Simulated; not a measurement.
# F⁺ in [He] 2s2 2p4: an all-electron calculation

What are the levels of the fluorine ion F+, how large are its shells, and how does its energy divide?

Method: non-relativistic Kohn-Sham, r2SCAN, spin-unpolarised, spherical densities, point nucleus. Code: a radial shooting solver on a logarithmic mesh, Libxc functionals.

**What was measured.**

From NIST: ionisation energy of F⁺ 34.9708 eV.

The results are compared with them further down.

## Step 1: What is computed

| Quantity | Value |
| --- | --- |
| element | fluorine (Z = 9) |
| charge | +1 |
| electrons | 8 |
| configuration | [He] 2s2 2p4 |

The outer shells:

F⁺
```
[He] core
2s [↑↓]
2p [↑↓][↑ ][↑ ]
```

In the logs a row gives level, spin channel, occupation and eigenvalue; Etot, Ekin, Encl (electron-nucleus), Eh (Hartree) and Exc are energies, all in hartree; err is the last residual, it the number of iterations.

## Step 2: The calculation

Settings of this run:

```text
Z 9
configuration [He] 2s2 2p4 3s0 3p0
relativity non-relativistic
functional r2scan,r2scan
spin unpolarised
nucleus point
```

Launch:

```sh
> python run_ks.py task.json out
```

This one command runs every case of the session in turn.

Standard output:

```text
1s      1   2.0000         -25.35576291
2s      1   2.0000          -1.80308121
2p      1   4.0000          -1.05777001
3s      1   0.0000          -0.19715455
3p      1   0.0000          -0.11912937
Etot -98.95257922356268
Ekin 98.72615297259976
Encl -231.81098079748995
Eh 43.85017713168225
Exc -9.71792853035475
err 3.9700728780789576e-08
it 11
```

Wall time 0.07 s (1 thread of Intel Xeon Platinum 8259CL at 2.50GHz, shared host); peak memory 0.24 GiB.

Residual by iteration: 1.4e+00, 8.2e-01, 1.6e-01, 5.1e-02, 3.4e-03, 1.1e-03, 7.6e-05, 4.9e-06, 1.5e-06, 4.0e-08, 4.0e-08.

## Step 3: Radial structure

Radial moments (bohr):

```tsv
level	occupation	energy (eV)	<r>	outermost maximum (interpolated)	90 % within	nodes
1s	2	-689.97	0.1763	0.115	0.315	0
2s	2	-49.064	0.9608	0.752	1.53	1
2p	4	-28.783	0.9811	0.686	1.67	0
```

The radial density on a logarithmic grid:

```tsv
r (bohr)	4πr²ρ (e/bohr)
0.00685	0.2353
0.00929	0.4137
0.0127	0.7264
0.0173	1.247
0.0235	2.051
0.0321	3.281
0.0438	4.964
0.0594	6.908
0.0812	8.771
0.111	9.724
0.150	9.079
0.205	6.915
0.281	4.647
0.380	4.021
0.519	5.075
0.710	5.921
0.962	4.998
1.31	2.803
1.79	0.9773
2.43	0.2006
3.32	0.01944
```

Electron localisation function: r (bohr), ELF and a bar.

```
  0.00557  1.00 ##############################
  0.00760  1.00 ##############################
   0.0103  1.00 ##############################
   0.0141  1.00 ##############################
   0.0192  1.00 ##############################
   0.0261  1.00 ##############################
   0.0356  1.00 ##############################
   0.0486  1.00 ##############################
   0.0659  1.00 ##############################
   0.0901  1.00 ##############################
    0.123  0.99 ##############################
    0.167  0.95 #############################
    0.228  0.59 ##################
    0.311  0.14 ####
    0.422  0.21 ######
    0.576  0.66 ####################
    0.787  0.84 #########################
     1.07  0.84 #########################
     1.46  0.72 ######################
     1.99  0.37 ###########
     2.70  0.05 ##
     3.69  0.00
```

Radial Coulomb (F) and exchange (G) integrals, eV:

```tsv
integral	shells	value
F0	2p, 2p	25.652
F2	2p, 2p	11.574
F0	2p, 2s	25.605
G1	2p, 2s	15.550
F0	2p, 1s	36.828
G1	2p, 1s	4.106
F0	2s, 2s	25.750
F0	2s, 1s	36.555
G0	2s, 1s	2.721
F0	1s, 1s	145.41
```

X-ray form factor f at sin θ/λ (1/Å): 0.05: 7.87, 0.15: 6.94, 0.25: 5.57, 0.4: 3.72, 0.6: 2.32, 1: 1.48, 1.5: 1.12.

## Step 4: Results

| quantity | value |
| --- | --- |
| total energy | -98.95258 hartree |
| exchange-correlation share of it | 9.82 % |
| −T/E | 0.9977 |
| highest occupied level | 2p, -28.783 eV |
| most extended occupied level | 2p, <r> = 0.981 bohr |
| radius at density 0.001 e/bohr³ | 2.73 bohr |
| maxima of the radial density | 2 |
| ionisation energy, NIST | 34.971 (exp.) eV |

The radial density shows 2 maxima for 2 occupied principal shells. −T/E = 0.9977, near the virial value of 1. Minus the highest eigenvalue, 28.783 eV, is 82 % of the tabulated ionisation energy (34.971 eV); the potential of a semilocal functional falls off too fast, so its top eigenvalue is too shallow. Spin polarisation and multiplet splitting are left out.
